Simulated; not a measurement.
# TiO2: Cl on a O site, part 2 of 4

Aim: put Cl on a O site into a supercell of TiO2 (C2/m host), relax it, and see where its spin, its levels and any extra charge sit.

DFT PBE, scalar-relativistic, plane waves, PAW.

**4. The neutral defect**

input.yaml

```yaml
crystal:
  lattice:
    - [0.0, -7.533873, 0.0]
    - [-4.225251, -1.883468, -6.328967]
    - [8.081903, -1.883468, -6.328967]
  atoms:
    - { symbol: Ti, position: [0.1818159398, 0.8294469546, 0.4426982197] }
    - { symbol: Ti, position: [0.6809320377, 0.8315612546, 0.4454359055] }
    - { symbol: Ti, position: [0.4272768834, 0.3390000172, 0.9456481161] }
    - { symbol: Ti, position: [0.9278655019, 0.3476414825, 0.9485663565] }
    - { symbol: Ti, position: [0.1805067373, 0.5422181703, 0.734515178], spin: 0.2 }
    - { symbol: Ti, position: [0.4289984899, 0.0392832245, 0.2431471425] }
    - { symbol: Ti, position: [0.6761417859, 0.5479500629, 0.7453283099] }
    - { symbol: Ti, position: [0.9263507624, 0.0420896448, 0.2483639465] }
    - { symbol: Ti, position: [0.0694632484, 0.6348014763, 0.0902814996], spin: 0.2 }
    - { symbol: Ti, position: [0.5712541367, 0.6606775207, 0.0497366216] }
    - { symbol: Ti, position: [0.3307115931, 0.1616843105, 0.547847685] }
    - { symbol: Ti, position: [0.8116592649, 0.1687262419, 0.5528821235] }
    - { symbol: Ti, position: [0.0670992519, 1.0068715663, 0.7260895873], spin: 0.2 }
    - { symbol: Ti, position: [0.3350905584, 0.4449903626, 0.2572317579] }
    - { symbol: Ti, position: [0.5718430579, 0.9608564112, 0.7520189431] }
    - { symbol: Ti, position: [0.8142585644, 0.4476624251, 0.2596801761] }
    - { symbol: Cl, position: [0.0879324239, 0.7868056348, 0.88891544], spin: 0.2 }
    - { symbol: O, position: [0.3561643052, 0.2479050081, 0.3703341467] }
    - { symbol: O, position: [0.5896781652, 0.7631912825, 0.875051418] }
    - { symbol: O, position: [0.8346562814, 0.2486193656, 0.3721607436] }
    - { symbol: O, position: [0.1776524199, 0.0083872098, 0.2848265623] }
    - { symbol: O, position: [0.6766153735, 0.0024304558, 0.284668305] }
    - { symbol: O, position: [0.4225910625, 0.5141788388, 0.7857873065] }
    - { symbol: O, position: [0.9258140696, 0.5213776431, 0.7854001414] }
    - { symbol: O, position: [0.0014284295, 0.8394879445, 0.158172747] }
    - { symbol: O, position: [0.5019369029, 0.8558398388, 0.1326385318] }
    - { symbol: O, position: [0.255744379, 0.365948667, 0.6251214778] }
    - { symbol: O, position: [0.7463070851, 0.3681435144, 0.6324054939] }
    - { symbol: O, position: [0.1582440383, 0.7465853438, 0.6225142683] }
    - { symbol: O, position: [0.4119071536, 0.2361376573, 0.1236124386] }
    - { symbol: O, position: [0.6560121071, 0.7436060743, 0.6253904556] }
    - { symbol: O, position: [0.909337425, 0.2316533973, 0.1224366094] }
    - { symbol: O, position: [0.0843696281, 0.1084494177, 0.5508850472] }
    - { symbol: O, position: [0.3367524659, 0.5831247485, 0.0715846804] }
    - { symbol: O, position: [0.5883561035, 0.0910106975, 0.5584353642] }
    - { symbol: O, position: [0.8366158826, 0.5820405467, 0.0707527398] }
    - { symbol: O, position: [0.254765057, 0.6281045194, 0.3673590015] }
    - { symbol: O, position: [0.7467485254, 0.6281936501, 0.3700079191] }
    - { symbol: O, position: [0.4968902533, 0.1422651174, 0.8627107761] }
    - { symbol: O, position: [0.9971233952, 0.1641965363, 0.8505259469] }
    - { symbol: O, position: [0.162225202, 0.4125464974, 0.9410113584] }
    - { symbol: O, position: [0.4139085983, 0.9054452073, 0.4364806315] }
    - { symbol: O, position: [0.6608354957, 0.4165610471, 0.9369636932] }
    - { symbol: O, position: [0.9152013731, 0.90289389, 0.4371024765] }
    - { symbol: O, position: [0.0763914933, 0.4631853397, 0.2303388605] }
    - { symbol: O, position: [0.5772665049, 0.4787743791, 0.2157720036] }
    - { symbol: O, position: [0.3281321684, 0.9901623231, 0.7064129323] }
    - { symbol: O, position: [0.8231155099, 0.9908088697, 0.708018743] }
magnetization:
  spin_polarized: true
basis:
  ecutwfc: 420
  fft_grid_basis: typed
kpoints:
  mp_grid: { grid: [2, 2, 1] }
hamiltonian:
  xc: pbe
  pseudopotentials: { kind: paw }
scf:
  occupations: { method: gaussian, width: 0.05 }
output:
  forces: true
  stress: false
  eigenvalues: true
  bader: true
  write_density: true
  volumetric_format: npy
  populations: true
```

Run with:

```bash
> dft run input.yaml --threads 4 --pin off --max-ram 10240MiB --backend cpu --events-out ev --progress --plain --runs-dir out
```

Output:

```text
Warning: RAYON_NUM_THREADS=4 ignored (pool sized by the plan → 4); use --threads N
Engine: dft, aarch64-unknown-linux-gnu
Pseudopotentials: kind: paw
Pseudopotential: Ti, paw, valence charge 12, recommended cutoff 420 eV (normal), Ti.paw
Pseudopotential: Cl, paw, valence charge 7, recommended cutoff 420 eV (normal), Cl.paw
Pseudopotential: O, paw, valence charge 6, recommended cutoff 420 eV (normal), O.paw
Functional definition: PBE
  parameter kappa = 0.804
  parameter beta = 0.06672455060314922
  exchange = pbe_x(kappa = kappa, mu = beta*pi^2/3)
  correlation = pbe_c(beta = beta)
Crystal: 48 atoms, lattice volume = 586.825 Å³
Basis set: ecut = 420 eV, 11453 PW (Γ), exchange–correlation on 108×108×144 points (8 copies of the dense FFT grid, shifted against one another)
Bands: 241, of which v1, the nominal top of the filled ones, is band 193 counted from 1 (192 counted from 0)
Symmetry: 1 space group operations
Space group: P1 (ITA 1), of the structure as read, at distance tolerance 8.4e-5 Å
Magnetic group: BNS 1.1 (UNI 1), of the structure as read, at distance tolerance 8.4e-5 Å
k-points: 4
Non-local potential: Ti, projectors of the file, l = 0: 3, l = 1: 2, l = 2: 3, l = 3: 1
Non-local potential: Cl, projectors of the file, l = 0: 2, l = 1: 2, l = 2: 2
Non-local potential: O, projectors of the file, l = 0: 2, l = 1: 2, l = 2: 1
PAW form: soft (Blöchl's): semilocal exchange-correlation on the pseudo side does not see the compensation charge
PAW one-centre angular grid: Ti, 590 points (default); XC on 64 Gauss nodes
PAW one-centre angular grid: Cl, 110 points (default); XC on 64 Gauss nodes
PAW one-centre angular grid: O, 110 points (default); XC on 64 Gauss nodes
Initial density: superposition of atomic densities (chi_scale 0.1, normalization cell, long waves kept (reshape's long-wave potential 0.17 eV rms))
Starting moments: Σ|m| = 0.8 μB on 4 of 48 sites
Initial wavefunctions: pseudopotential atomic-orbital guess
Functional: x = pbe(κ = 0.804, μ = 0.2195149727645171), c = pbe(β = 0.06672455060314922)
SCF iter   1: F=—  HF=-58735.590051 eV  |F-HF|=—  |Δ(HF+E_count)|=         —  Δρ=2.93e-2 (↑2.89e-2 ↓2.93e-2)  dr2=2.33e1  dr2_m=6.23e-2  M=0.000 μB ∫|m|=0.079 μB  β_m=0.30  ethr=3.10e-3  ⟨swp⟩=5.0  Hψ=7197  notcnv=0  defer=30
Mixer restart at iter 1: flushing history
preconditioner: auto → Resta (q_TF=auto, 2.543 Å⁻¹)  ε∞=7.2  [insulator: Δε(μ)=0.295 eV  Ē_g=9.882 eV  σ=0.050 eV  W_gap=1.00  n_scr=158 (ndim 8)  ℏωp=24.6 eV  f_vac=0.046  D(μ)=0.00/eV (n_scr^D=0)  ε∞_Penn≈7.2]
spin=Collinear: Resta preconditioning applied to the charge; magnetization (m = ρ↑ − ρ↓) channel mixes plain (no charge-response kernel on spin).
SCF iter   2: F=—  HF=-58732.422957 eV  |F-HF|=—  |Δ(HF+E_count)|=    3.17e0  Δρ=1.98e-2 (↑1.91e-2 ↓1.98e-2)  dr2=1.09e1  dr2_m=3.08e-2  M=0.000 μB ∫|m|=0.071 μB  β_m=0.51  ethr=3.10e-3  ⟨swp⟩=3.0  Hψ=3289  notcnv=0  defer=337
[... 13 lines left out ...]
SCF iter  16: F=—  HF=-58731.107560 eV  |F-HF|=—  |Δ(HF+E_count)|=   1.58e-7  Δρ=2.05e-6 (↑2.05e-6 ↓2.05e-6)  dr2=1.63e-7  dr2_m=3.38e-12  M=0.000 μB ∫|m|=0.000 μB  β_m=0.73  ethr=3.48e-10  ⟨swp⟩=2.0  Hψ=2698  notcnv=0  defer=288
SCF iter  17: F=—  HF=-58731.107560 eV  |F-HF|=—  |Δ(HF+E_count)|=   1.26e-7  Δρ=1.57e-6 (↑1.57e-6 ↓1.57e-6)  dr2=8.51e-8  dr2_m=1.06e-12  M=0.000 μB ∫|m|=0.000 μB  β_m=0.70  ethr=4.24e-11  ⟨swp⟩=2.0  Hψ=2737  notcnv=0  defer=288
SCF iter  18: F=-58731.107560 eV  HF=-58731.107560 eV  |F-HF|=1.41e-9  |Δ(HF+E_count)|=   3.40e-8  Δρ=8.45e-7 (↑8.45e-7 ↓8.43e-7)  dr2=2.17e-8  dr2_m=1.39e-13  M=0.000 μB ∫|m|=0.000 μB  ethr=2.21e-11  ⟨swp⟩=9.6  Hψ=8328  notcnv=0
SCF 1 converged in 18 iterations: F = -58731.107560 eV  dr2 = 2.17e-8
WARN: the starting moments were not kept: the SCF closed with an absolute magnetisation of 1.0e-6 μB, where they sum to 0.8 μB in size (4 sites). That is at most 0.1 of that sum. Measured as dr2_m measures the in/out step, that magnetisation stands 3.8e-14 eV from none, at or under the dr2_threshold of 1.0e-7 eV: it is no larger than a step whose dr2_m would equal this threshold. The system may hold no moment; this SCF shows only that its start led to no more than that. To try another start: raise the starting moments (crystal.atoms[].spin, magnetization.per_species, magnetization.initial_magnetization, or on a non-collinear deck that types none of these the spinor_matrix: blocks that start its atoms; where the total moment is fixed, keep their sum and leave initial_magnetization as it is; typed ones take the place of any that the run laid by itself, positive ones on a crystal's lanthanoids without a Hubbard term where scf.initial_density.shell_occupations: [] is typed) or, if the notice of its spin-set hold's release reads "site moments contracting" or "site moments show no strong build", lengthen the hold (scf.mixing.spin_hold: { on: { confirm: 4 } }). Each may lead to a state that holds a moment. A second SCF, from the converged charge density, with the starting moments and any scf.initial_density.shell_occupations laid on it anew, would have followed, and was not run: the deck does not ask for one (magnetization.retry_lost_moments is false, the default). To let it run, set magnetization.retry_lost_moments: true and run the deck again, where that key's refused combinations let it; where memory then withholds it, that run's warning says so.
SCF converged after 18 iterations
Magnetization: 0.0000 μB (192.5000 up, 192.5000 down)
Absolute magnetization: 0.0000 μB (∫|ρ↑−ρ↓|, with the PAW one-centre terms)
Spin contamination: 0.0000 ħ² per cell (⟨S²⟩ above its minimum at these occupations)
Per-site moments (μB) at R_I (Å): [(7.555739089248695e-9, 0.7292830866369682), (-2.2656435525585544e-9, 0.7352009876133644), (-1.0815700190309172e-8, 0.7331533985679562), (7.479177535112363e-9, 0.7349161086174921), (3.092668374840264e-8, 0.7480861110783696), (-9.84215736688248e-9, 0.7686165403341296), (2.339298993473137e-8, 0.7667870068491455), (1.7265480382844003e-9, 0.7662130072504061), (9.183987312523361e-9, 0.723470276833778), (-7.613409789091031e-9, 0.7287381563913969), (4.029732538704269e-8, 0.7417056858146873), (2.4605592136591416e-8, 0.7330096343771136), (3.535319841862003e-8, 0.7489193346521871), (1.9125133096645556e-9, 0.7531815615781688), (7.363028739579114e-9, 0.764438671254478), (6.578013178411781e-9, 0.7564571056163828), (-6.4294029440373185e-9, 0.93857732681175), (-2.7478520392951463e-9, 0.7531815615781688), (-2.088082826022785e-9, 0.7794284303258816), (-5.535816715551723e-9, 0.7564571056163828), (3.2406186683182587e-9, 0.7969221631958249), (1.8464250539642239e-9, 0.7993625929573319), (-2.55080590177051e-8, 0.8034166555190014), (-3.020332044317945e-8, 0.7991625840987308), (-3.5650639338281725e-8, 0.723470276833778), (2.3316630710685284e-9, 0.7287381563913969), (-4.126621255584638e-8, 0.7417056858146873), (-1.0980694042157327e-8, 0.7330096343771136), (-4.3166339766164465e-8, 0.7684041541923973), (7.051309451170202e-9, 0.7686165403341296), (-5.8024757435413886e-9, 0.7667870068491455), (-1.8845594654101005e-10, 0.7683914274531504), (-2.6309626585431823e-8, 0.7850399962127764), (-8.827691233766049e-9, 0.7979205616878632), (-6.6936672319194465e-9, 0.7862856197437904), (-1.0596189108262173e-8, 0.8027514282892966), (1.2106330761180801e-9, 0.7292830866369682), (-3.7623031602231573e-10, 0.7352009876133644), (1.0025321551706536e-8, 0.7331533985679562), (-3.239821462191496e-8, 0.7349161086174921), (-1.4448115881495257e-8, 0.7993081281220238), (1.1050558027457947e-10, 0.8112002364727585), (2.94092735997152e-9, 0.815072377131313), (-1.173209961451799e-9, 0.8086418941881781), (-2.803190171850842e-8, 0.7704574350747871), (1.8827645564887038e-9, 0.7724892535631904), (-2.969742467682933e-8, 0.7895330898942096), (-2.8060962962369625e-8, 0.7904546382552127)]
Free energy (F): -58731.107560 eV
Harris-Foulkes:  -58731.107560 eV  (|F-HF|=1.41e-9)
Internal energy: -58731.106713 eV  (E = F + TS)
E sigma→0 (E₀):  -58731.107136 eV
Entropy (-TS):   -0.000848 eV (-0.018 meV/atom)
Fermi energy:    9.118069 eV
--- Per-component energies (eV) ---
  E_band       = -3895.558098
  E_kinetic    = 9964.544236
  E_local      = -32055.207022  (includes V_loc(G=0)·N_el)
  E_nonlocal   = 1565.210769
  E_hartree    = 12712.170588
  E_xc         = -3971.655989
  E_vxc        = -5014.771389  (∫ρ·V_xc dr)
  E_paw        = -22285.019121  (= ΣΔE_a)
  E_vpaw       = -3779.759852  (= ΣTr[D̂ρ^β])
  E_aug_tail   = 0.078236  (compensation charges beyond the density's cutoff)
  E_ewald      = -24661.228410
  E_smearing   = -0.000848  (= −TS)
  E_closure    = 0.000000  (closes the sum)
  Σ components = -58731.107560   (vs F -58731.107560, Δ=0.00e0)
--- Forces (eV/Å), atoms counted from 1 ---
  atom   1  Ti    -0.01738626    -0.01083264    -0.00244290
  atom   2  Ti     0.00020957     0.00916704    -0.00424508
  atom   3  Ti    -0.02564158    -0.00458263    -0.00590282
  atom   4  Ti     0.01300873     0.00733524    -0.00884724
  atom   5  Ti     0.00920760    -0.02038840     0.00111952
  atom   6  Ti    -0.00261244     0.00046351    -0.00446799
  atom   7  Ti    -0.00707793     0.02089904    -0.00005434
  atom   8  Ti    -0.01488473    -0.00403686    -0.01862106
  atom   9  Ti     0.01961148     0.02185054     0.02157209
  atom  10  Ti    -0.01094111     0.00730709     0.00032897
  atom  11  Ti     0.01264297    -0.00655784    -0.01222295
  atom  12  Ti    -0.00674729     0.00894466     0.01534878
  atom  13  Ti    -0.00861113     0.02949677     0.00115564
  atom  14  Ti    -0.03404908    -0.01009595    -0.00983379
  atom  15  Ti     0.01243254     0.00663726     0.01286215
  atom  16  Ti     0.00319296     0.00993905    -0.01657139
  atom  17  Cl     0.02140910    -0.00556998    -0.00886216
  atom  18  O      0.01380806     0.00395449     0.00752460
  atom  19  O      0.01905209     0.01227554    -0.00682713
  atom  20  O     -0.00148067    -0.00354568    -0.00291235
  atom  21  O      0.00789750     0.00627096    -0.00456149
  atom  22  O      0.00387427    -0.01711597     0.00232554
  atom  23  O      0.00651795    -0.00200080     0.00072987
  atom  24  O     -0.00839667     0.00154097     0.00241272
  atom  25  O      0.00503747     0.01244192     0.01061347
  atom  26  O      0.00537570    -0.01435231     0.01420456
  atom  27  O     -0.00867411     0.00872404     0.01390783
  atom  28  O     -0.00164289    -0.01194258    -0.00867151
  atom  29  O     -0.01186964     0.01052123     0.00186220
  atom  30  O      0.00713353    -0.00509676     0.00533152
  atom  31  O     -0.00003183    -0.01707187    -0.00576945
  atom  32  O     -0.00382597     0.00098573     0.01575317
  atom  33  O      0.00777376     0.00524723     0.00209368
  atom  34  O      0.02218451    -0.03829022     0.01235622
  atom  35  O      0.00697064     0.00295712    -0.00725753
  atom  36  O     -0.00890574     0.00142896    -0.00025323
  atom  37  O      0.00555888     0.00628658     0.00387028
  atom  38  O      0.00330828    -0.00773441     0.01047557
  atom  39  O      0.00637082    -0.00981926     0.00363297
  atom  40  O     -0.02046464     0.00421214    -0.00299322
  atom  41  O     -0.01121258     0.01205535    -0.00516350
  atom  42  O     -0.00343066     0.00333082     0.00566064
  atom  43  O      0.01038784    -0.02481999     0.00332546
  atom  44  O      0.00047341     0.00569792    -0.00949773
  atom  45  O     -0.02016703     0.00946738    -0.01502286
  atom  46  O     -0.01087783     0.00597989    -0.00657556
  atom  47  O     -0.01164275    -0.01166126     0.00092484
  atom  48  O      0.02714084    -0.00990332    -0.00182624
  max |Σ_I F_I| component: 1.12e-5 eV/Å
--- Band table (eV; the first three rows and the last of 8) ---
[... 4 lines left out ...]
--- Löwdin populations: 48 sites ---
  site symbol       q [e]    m [muB]
     0     Ti     10.6681     0.0000
     1     Ti     10.6552    -0.0000
     2     Ti     10.6661    -0.0000
     3     Ti     10.6716     0.0000
     4     Ti     10.6924     0.0000
     5     Ti     10.6491    -0.0000
     6     Ti     10.6540     0.0000
     7     Ti     10.6537     0.0000
     8     Ti     10.7898     0.0000
     9     Ti     10.6634    -0.0000
    10     Ti     10.7069     0.0000
    11     Ti     10.7100     0.0000
    12     Ti     10.7997     0.0000
    13     Ti     10.6748     0.0000
    14     Ti     10.6596     0.0000
    15     Ti     10.6754     0.0000
    16     Cl      7.1828    -0.0000
    17      O      6.6149    -0.0000
    18      O      6.6435    -0.0000
    19      O      6.6230    -0.0000
    20      O      6.6562     0.0000
    21      O      6.6519     0.0000
    22      O      6.6678    -0.0000
    23      O      6.6693    -0.0000
    24      O      6.5348    -0.0000
    25      O      6.5394     0.0000
    26      O      6.5447    -0.0000
    27      O      6.5522    -0.0000
    28      O      6.6443    -0.0000
    29      O      6.6482     0.0000
    30      O      6.6377    -0.0000
    31      O      6.6556    -0.0000
    32      O      6.6599    -0.0000
    33      O      6.6953    -0.0000
    34      O      6.6719    -0.0000
    35      O      6.7051    -0.0000
    36      O      6.5451     0.0000
    37      O      6.5438    -0.0000
    38      O      6.5458     0.0000
    39      O      6.5333    -0.0000
    40      O      6.7078    -0.0000
    41      O      6.7106    -0.0000
    42      O      6.7157     0.0000
    43      O      6.7064    -0.0000
    44      O      6.6276    -0.0000
    45      O      6.6262     0.0000
    46      O      6.6406    -0.0000
    47      O      6.6399    -0.0000
  spilling = 0.003296 (of n_electrons = 385.000000)
--- Bader charges: 48 sites ---
  site symbol  charge [e]  shift [e]    m [muB]
     0     Ti      2.2355     0.0059     0.0000
     1     Ti      2.2482     0.0055     0.0000
     2     Ti      2.2399     0.0054     0.0000
     3     Ti      2.2458     0.0054     0.0000
     4     Ti      2.2106     0.0053     0.0000
     5     Ti      2.2585     0.0046     0.0000
     6     Ti      2.2482     0.0044     0.0000
     7     Ti      2.2623     0.0045     0.0000
     8     Ti      2.1605     0.0065     0.0000
     9     Ti      2.2356     0.0055     0.0000
    10     Ti      2.2051     0.0056     0.0000
    11     Ti      2.1931     0.0058     0.0000
    12     Ti      2.1383     0.0050     0.0000
    13     Ti      2.2451     0.0054     0.0000
    14     Ti      2.2387     0.0045     0.0000
    15     Ti      2.2384     0.0055     0.0000
    16     Cl     -0.5993     0.0001     0.0000
    17      O     -1.1304     0.0033     0.0000
    18      O     -1.1410     0.0023     0.0000
    19      O     -1.1395     0.0030     0.0000
    20      O     -1.1395     0.0018     0.0000
    21      O     -1.1369     0.0019     0.0000
    22      O     -1.1494     0.0017     0.0000
    23      O     -1.1505     0.0017     0.0000
    24      O     -1.0247     0.0051     0.0000
    25      O     -1.0292     0.0047     0.0000
    26      O     -1.0416     0.0049     0.0000
    27      O     -1.0432     0.0046     0.0000
    28      O     -1.1312     0.0025     0.0000
    29      O     -1.1421     0.0023     0.0000
    30      O     -1.1357     0.0025     0.0000
    31      O     -1.1452     0.0023     0.0000
    32      O     -1.1944     0.0019     0.0000
    33      O     -1.2054     0.0014     0.0000
    34      O     -1.1949     0.0019     0.0000
    35      O     -1.2164     0.0011     0.0000
    36      O     -1.0356     0.0048     0.0000
    37      O     -1.0348     0.0048     0.0000
    38      O     -1.0360     0.0047     0.0000
    39      O     -1.0292     0.0052     0.0000
    40      O     -1.2032     0.0014     0.0000
    41      O     -1.2075     0.0012     0.0000
    42      O     -1.2196     0.0011     0.0000
    43      O     -1.2016     0.0013     0.0000
    44      O     -1.1340     0.0024     0.0000
    45      O     -1.1276     0.0026     0.0000
    46      O     -1.1417     0.0022     0.0000
    47      O     -1.1425     0.0022     0.0000
  estimated error of the sums over rays = 5.3e-4 e
```

It took 3.5 min on 4 threads of Arm Neoverse V1, shared host; peak memory 3 GiB.

Density of the defect cell less that of the perfect one in a lattice plane of the grid's cell (edges 7.84 and 10.44 Å, at 0.069 of the third edge), which holds Ti and Cl and O.

Values in e/Å³, 12 rows by 10 columns:
```
-0.07 -0.50 -0.05 -0.03 -0.05  0.00 -0.01 -0.50 -0.78  0.55
-0.33 -0.25  0.92  0.05 -0.02 -0.02 -0.04 -0.55 -0.98 -0.03
 1.18  1.04  0.12  0.02 -0.02  0.00 -0.13 -0.02 -0.04 -5.04
 2.43  0.39  0.02  0.00 -0.01  0.01  0.02 -0.08 -0.09  0.00
-0.41 -1.10  0.22  0.01  0.00  0.00  0.00  0.02  0.07  0.00
-0.05  0.84  0.30  0.01  0.00  0.00  0.00  0.00 -0.01 -0.09
-0.01  0.01  0.01  0.00  0.00  0.00  0.00 -0.01  0.07 -0.04
-0.01 -0.01 -0.01  0.01  0.08  0.05  0.00  0.00  0.01  0.00
-0.02 -0.01  0.00  0.03  1.85  0.11 -0.15  0.03  0.09  0.03
-0.03  0.00  0.00  0.01  0.07 -1.53  0.43  0.33  1.64  0.05
-0.04  0.01  0.01  0.00  0.01  0.08  4.16 -0.96 -0.49 -0.74
-0.01 -0.02  0.00  0.00  0.07  0.04 -0.91 -2.85  0.15  0.01
```
Columns run along the first of these edges and rows up along the second, over one cell in 10 and 12 even steps from the bottom left corner. Atoms in the plane (fractional): Ti at (0.63, 0.09), Ti at (0.01, 0.73), Cl at (0.79, 0.89), O at (0.11, 0.55), O at (0.46, 0.23).

[end of part 2 of 4]
